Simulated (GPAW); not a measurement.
# RuW (P-6m2) in GPAW: convergence with k mesh

Aim: find how far k mesh must go before the results for RuW settle, at r2SCAN. This setting moves, with any that are tied to it; all else stays.

All numbers are computed with GPAW 26.7.0; they aren't measurements. Logs are shortened: lines on timing, memory, paths and dates and some standing lists are left out, and cuts for length are marked. The log counts tension as positive stress, the text compression.

## (1) The structure

It takes space group P-6m2 (No. 187, hexagonal). Conventional cell: a = 2.767 Å, b = 2.767 Å, c = 4.462 Å, α = 90.00°, β = 90.00°, γ = 120.00°. Around W (site symmetry -6m2) lie 6 Ru at 2.74 Å and 6 W at 2.77 Å. Around Ru (site symmetry -6m2) lie 6 W at 2.74 Å and 6 Ru at 2.77 Å.

The cell comes from a database or a generator and needn't be the stable form of this composition.

## (2) With k mesh 3 × 3 × 2

File run.py:

```python
from ase.dft.bandgap import bandgap
from ase.io import read, write
from ase.units import GPa
from gpaw import GPAW, PW

atoms = read('RuW.xyz')

calc = GPAW(mode=PW(600),
            xc='MGGA_X_R2SCAN+MGGA_C_R2SCAN',
            kpts={'size': (3, 3, 2), 'gamma': True},
            occupations={'name': 'fermi-dirac', 'width': 0.05},
            nbands=28,
            convergence={'density': 1e-05, 'energy': 1e-05},
            maxiter=100,
            txt='gpaw.txt')
atoms.calc = calc
energy = atoms.get_potential_energy()
forces = atoms.get_forces()
stress = atoms.get_stress()
calc.write('gs.gpw')
write('result.traj', atoms)
print(f'Energy: {energy:.6f} eV')
print('Forces (eV/A):')
print(forces.round(4))
print('Stress (GPa):', (stress / GPa).round(3))
print('Fermi level:', round(calc.get_fermi_level(), 4), 'eV')
print(f'Gap: {bandgap(calc)[0]:.4f} eV, direct: {bandgap(calc, direct=True)[0]:.4f} eV')
```

File RuW.xyz:

```xyz
2
Lattice="2.7668085886 0.0000000000 0.0000000000 -1.3834042943 2.3961265251 0.0000000000 0.0000000000 0.0000000000 4.4622399400" Properties=species:S:1:pos:R:3 pbc="T T T"
W      1.3834042944      0.7987088416      0.0000000000
Ru     0.0000000000      0.0000000000      2.2311199700
```

Potentials or basis: GPAW PAW data sets (gpaw-data 1.2.1), pw.

Started as:

```bash
$ OMP_NUM_THREADS=1 python run.py
```

Wall time 12 s (1 thread of Arm Neoverse V2, shared host); peak memory 0.34 GiB.

What came out:

```yaml
Free_energy: -45.7902 eV
Pressure: 9.3 GPa
Band_gap_on_the_k_mesh: none (metal or under the smearing width)
```

## (3) With k mesh 4 × 4 × 2

Edit run.py of step 2 so:

```diff
@@ -9,3 +9,3 @@
             xc='MGGA_X_R2SCAN+MGGA_C_R2SCAN',
-            kpts={'size': (3, 3, 2), 'gamma': True},
+            kpts={'size': (4, 4, 2), 'gamma': True},
             occupations={'name': 'fermi-dirac', 'width': 0.05},
```

RuW.xyz is that of step 2.

Potentials or basis: GPAW PAW data sets (gpaw-data 1.2.1), pw.

Started as:

```bash
$ OMP_NUM_THREADS=1 python run.py
```

Run time: 14 s. Hardware: 1 thread of Arm Neoverse V2, shared host; peak memory 0.34 GiB.

Results:

```
Free energy            : -46.5673 eV
Pressure               : 1.9 GPa
Band gap on the k mesh : none (metal or under the smearing width)
```

## (4) With k mesh 5 × 5 × 3

Edit run.py of step 3 so:

```diff
@@ -9,3 +9,3 @@
             xc='MGGA_X_R2SCAN+MGGA_C_R2SCAN',
-            kpts={'size': (4, 4, 2), 'gamma': True},
+            kpts={'size': (5, 5, 3), 'gamma': True},
             occupations={'name': 'fermi-dirac', 'width': 0.05},
```

RuW.xyz is that of step 3.

Started as:

```bash
$ OMP_NUM_THREADS=1 python run.py
```

Run time: 15 s. Hardware: 1 thread of Arm Neoverse V2, shared host; peak memory 0.34 GiB.

Results:

```yaml
Free_energy: -46.8514 eV
Pressure: -2.7 GPa
Band_gap_on_the_k_mesh: none (metal or under the smearing width)
```

## (5) With k mesh 6 × 6 × 3

Edit run.py of step 4 so:

```diff
@@ -9,3 +9,3 @@
             xc='MGGA_X_R2SCAN+MGGA_C_R2SCAN',
-            kpts={'size': (5, 5, 3), 'gamma': True},
+            kpts={'size': (6, 6, 3), 'gamma': True},
             occupations={'name': 'fermi-dirac', 'width': 0.05},
```

RuW.xyz is that of step 4.

Started as:

```bash
$ OMP_NUM_THREADS=1 python run.py
```

Wall time 19 s (1 thread of Arm Neoverse V2, shared host); peak memory 0.35 GiB.

It converged, with:

* Free energy: -46.6236 eV
* Pressure: 0.3 GPa
* Band gap on the k mesh: none (metal or under the smearing width)

## (6) With k mesh 7 × 7 × 4

Edit run.py of step 5 so:

```diff
@@ -9,3 +9,3 @@
             xc='MGGA_X_R2SCAN+MGGA_C_R2SCAN',
-            kpts={'size': (6, 6, 3), 'gamma': True},
+            kpts={'size': (7, 7, 4), 'gamma': True},
             occupations={'name': 'fermi-dirac', 'width': 0.05},
```

RuW.xyz is that of step 5.

Potentials or basis: GPAW PAW data sets (gpaw-data 1.2.1), pw.

Started as:

```bash
$ OMP_NUM_THREADS=1 python run.py
```

Run time: 30 s. Hardware: 1 thread of Arm Neoverse V2, shared host; peak memory 0.35 GiB.

It converged, with:

```yaml
Free_energy: -46.6640 eV
Pressure: 0.3 GPa
Band_gap_on_the_k_mesh: none (metal or under the smearing width)
```

## (7) With k mesh 8 × 8 × 5

Edit run.py of step 6 so:

```diff
@@ -9,3 +9,3 @@
             xc='MGGA_X_R2SCAN+MGGA_C_R2SCAN',
-            kpts={'size': (7, 7, 4), 'gamma': True},
+            kpts={'size': (8, 8, 5), 'gamma': True},
             occupations={'name': 'fermi-dirac', 'width': 0.05},
```

RuW.xyz is that of step 6.

Started as:

```bash
$ OMP_NUM_THREADS=1 python run.py
```

It took 37 s on 1 thread of Arm Neoverse V2, shared host; peak memory 0.35 GiB.

Results (log left out):

```
Free energy            : -46.7105 eV
Pressure               : -0.9 GPa
Band gap on the k mesh : none (metal or under the smearing width)
```

## (8) With k mesh 10 × 10 × 6

Edit run.py of step 7 so:

```diff
@@ -9,3 +9,3 @@
             xc='MGGA_X_R2SCAN+MGGA_C_R2SCAN',
-            kpts={'size': (8, 8, 5), 'gamma': True},
+            kpts={'size': (10, 10, 6), 'gamma': True},
             occupations={'name': 'fermi-dirac', 'width': 0.05},
```

RuW.xyz is that of step 7.

Started as:

```bash
$ OMP_NUM_THREADS=1 python run.py
```

Run time: 69 s. Hardware: 1 thread of Arm Neoverse V2, shared host; peak memory 0.37 GiB.

The run converged. Its results:

```
Free energy            : -46.6517 eV
Pressure               : 0.2 GPa
Band gap on the k mesh : none (metal or under the smearing width)
```

## (9) With k mesh 12 × 12 × 7

Edit run.py of step 8 so:

```diff
@@ -9,3 +9,3 @@
             xc='MGGA_X_R2SCAN+MGGA_C_R2SCAN',
-            kpts={'size': (10, 10, 6), 'gamma': True},
+            kpts={'size': (12, 12, 7), 'gamma': True},
             occupations={'name': 'fermi-dirac', 'width': 0.05},
```

RuW.xyz is that of step 8.

Potentials or basis: GPAW PAW data sets (gpaw-data 1.2.1), pw.

Started as:

```bash
$ OMP_NUM_THREADS=1 python run.py
```

gpaw.txt:

```text
__  _  _
 | _ |_)|_||  |
 |__||  | ||/\| - 26.7.0

Input parameters:
  mode=PW(ecut=600.0),
  convergence={'density': 1e-05, 'energy': 1e-05},
  kpts=MonkhorstPack(size=(12, 12, 7), gamma=True),
  maxiter=100,
  nbands=28,
  occupations=Occupations(name='fermi-dirac', width=0.05),
  xc=XC(name='MGGA_X_R2SCAN+MGGA_C_R2SCAN')

Diagonalizing LCAO Hamiltonian
Converting LCAO to pw mode

       Ru

           W

Atoms  # Å, Bohr magnetons
|   | symbol |        x |        y |        z |    initial magnetic moments |
|---|--------|----------|----------|----------|-----------------------------|
| 0 |      W | 1.383404 | 0.798709 | 0.000000 | ( 0.0000,  0.0000,  0.0000) |
| 1 |     Ru | 0.000000 | 0.000000 | 2.231120 | ( 0.0000,  0.0000,  0.0000) |

Unit cell  # Å
| periodic |         x |        y |        z |  lengths |     angles |
|----------|-----------|----------|----------|----------|------------|
|      yes |  2.766809 | 0.000000 | 0.000000 | 2.766809 |  90.000000 |
|      yes | -1.383404 | 2.396127 | 0.000000 | 2.766809 |  90.000000 |
|      yes |  0.000000 | 0.000000 | 4.462240 | 4.462240 | 120.000000 |

Number of symmetries: 12
Symmetry operations  # r_c * U_cc + t_c -> r_c
|    | kind |            matrix            |
|----|------|------------------------------|
|  0 |  σ   |  1, 1, 0,  0,-1, 0,  0, 0, 1 |
|  1 |  C2  |  1, 1, 0,  0,-1, 0,  0, 0,-1 |
|  2 |  E   |  1, 0, 0,  0, 1, 0,  0, 0, 1 |
|  3 |  σ   |  1, 0, 0,  0, 1, 0,  0, 0,-1 |
|  4 |  C3  |  0, 1, 0, -1,-1, 0,  0, 0, 1 |
|  5 |  S3  |  0, 1, 0, -1,-1, 0,  0, 0,-1 |
|  6 |  σ   |  0,-1, 0, -1, 0, 0,  0, 0, 1 |
|  7 |  C2  |  0,-1, 0, -1, 0, 0,  0, 0,-1 |
|  8 |  σ   | -1, 0, 0,  1, 1, 0,  0, 0, 1 |
|  9 |  C2  | -1, 0, 0,  1, 1, 0,  0, 0,-1 |
| 10 |  C3  | -1,-1, 0,  1, 0, 0,  0, 0, 1 |
| 11 |  S3  | -1,-1, 0,  1, 0, 0,  0, 0,-1 |

BZ-sampling:
  Number of BZ points: 1008
  Number of IBZ points: 76

  Monkhorst-Pack size: [12, 12, 7]
  Monkhorst-Pack shift: [0.041666666666666664, 0.041666666666666664, 0.0]

[... 94 lines left out ...]
  Converge bands: occupied
  niter=2

density mixing:
  MSR1-Mixer
  Pratt-step length: 0.05
  Maximum mixing coefficient: 0.75
  Old densities: 10
  SVD Regularization: 0.005
  Good broyden scale: 1.0
  Trust region scale: 1.0
  Backstep threshold: 4.0
  History deletion threshold: 6.0
  Fourier metric: weight=20.0, sigma=0.015

occupation numbers:
  Fermi-Dirac:
    width: 0.0500  # eV

poisson solver:
  ecut: 4800.0  # eV

xc functional:
  name: MGGA_X_R2SCAN+MGGA_C_R2SCAN with 2 nearest neighbor stencil

convergence criteria:
- Maximum integral of absolute [dens]ity change: 1e-05 electrons / valence electron
- Maximum [total energy] change in last 3 cyles: 1e-05 eV / valence electron
- Maximum integral of absolute [eigenst]ate change: 4e-08 eV^2 / valence electron
maximum number of iterations: 100

SCF iterations
|iter     | |      energy | eigst |  dens |
|---------|-|-------------|-------|-------|
|iter:   1| |  -54.752252 | +0.16 |       |
|iter:   2| |  -47.172214 | -1.75 | -1.06 |
|iter:   3| |  -46.782162 | -2.29 | -1.21 |
|iter:   4| |  -46.679333 | -2.36 | -1.42 |
|iter:   5| |  -46.658393 | -2.84 | -1.71 |
|iter:   6| |  -46.671159 | -3.27 | -2.16 |
|iter:   7| |  -46.672307 | -4.22 | -2.67 |
|iter:   8| |  -46.672358 | -5.73 | -3.42 |
|iter:   9| |  -46.672361c| -7.52c| -4.06 |
|iter:  10| |  -46.672365c| -7.58c| -4.33 |
|iter:  11| |  -46.672365c| -8.46c| -5.36c|

Converged in 11 steps
Energy contributions relative to reference atoms: (reference = -562016.796638)

Energy contributions:
  Kinetic:           6.405307
  Coulomb:         -11.059904
  Zero:             -0.212698
  External:          0.000000
  Xc:              -41.798015
  Entropy:          -0.014111
  Spinorbit:         0.000000
  ----------------------------
  Free energy:     -46.679420
  Extrapolated:    -46.672365

dipole moment: (-1.067864, -10.564847, -16.623518)  # |e|*Ang

Fermi level: 13.413
Eigenvalues  # (at kpt = [-0.000, -0.000, 0.000])
| band index |      eig [eV] | occ [0-2] |
|------------|---------------|-----------|
|          0 |       -62.012 |     2.000 |
|        ... |               |           |
|          9 |         7.567 |     2.000 |
|         10 |        11.471 |     2.000 |
|         11 |        11.471 |     2.000 |
|         12 |        11.924 |     2.000 |
|         13 |        13.015 |     1.999 |
|         14 |        13.015 |     1.999 |
[... 8 lines left out ...]
|         23 |        32.158 |     0.000 |
|         24 |        37.180 |     0.000 |
|        ... |               |           |
|         27 |        37.407 |     0.000 |

No gap
No difference between direct/indirect transitions

Forces  # eV/Ang
|       x |       y |       z |
|---------|---------|---------|
| 0.00000 | 0.00000 | 0.00000 |  # W    0
| 0.00000 | 0.00000 | 0.00000 |  # Ru   1

Stress tensor  # eV/Ang^3
|        x |        y |        z |
|----------|----------|----------|
| 0.000705 | 0.000000 | 0.000000 |
| 0.000000 | 0.000705 | 0.000000 |
| 0.000000 | 0.000000 | 0.003243 |

# Writing to gs.gpw (mode='')
```

stdout:

```text
Energy: -46.672365 eV
Forces (eV/A):
[[0. 0. 0.]
 [0. 0. 0.]]
Stress (GPa): [0.113 0.113 0.52  0.    0.    0.   ]
Fermi level: 13.4131 eV
Gap: 0.0000 eV, direct: 0.0000 eV
```

Wall time 88 s (1 thread of Arm Neoverse V2, shared host); peak memory 0.38 GiB.

What came out:

```yaml
Free_energy: -46.6794 eV
Pressure: -0.2 GPa
Band_gap_on_the_k_mesh: none (metal or under the smearing width)
```

## (10) The series at a glance

```csv
k mesh,"energy less the tightest run, at zero smearing (meV/atom)",pressure (GPa),SCF cycles,CPU time (s),peak memory (GiB)
3 × 3 × 2,453.87,9.33,13,12,0.34
4 × 4 × 2,62.08,1.93,13,14,0.34
5 × 5 × 3,-87.95,-2.72,11,15,0.34
6 × 6 × 3,29.62,0.29,11,19,0.35
7 × 7 × 4,8.28,0.30,11,30,0.35
8 × 8 × 5,-15.67,-0.95,11,37,0.35
10 × 10 × 6,16.04,0.22,12,69,0.37
12 × 12 × 7,0.00,-0.25,11,88,0.38
```

Not settled before the last step: the energy (to 1 meV/atom), the pressure (to 0.1 GPa). Meshes of other sizes hit other points, so gaps and Fermi surfaces needn't settle smoothly. The tightest run that finished is the yardstick and may itself not be fully converged.

Caveats: the PAW data sets were made with another functional, which shifts forces and pressure a little.
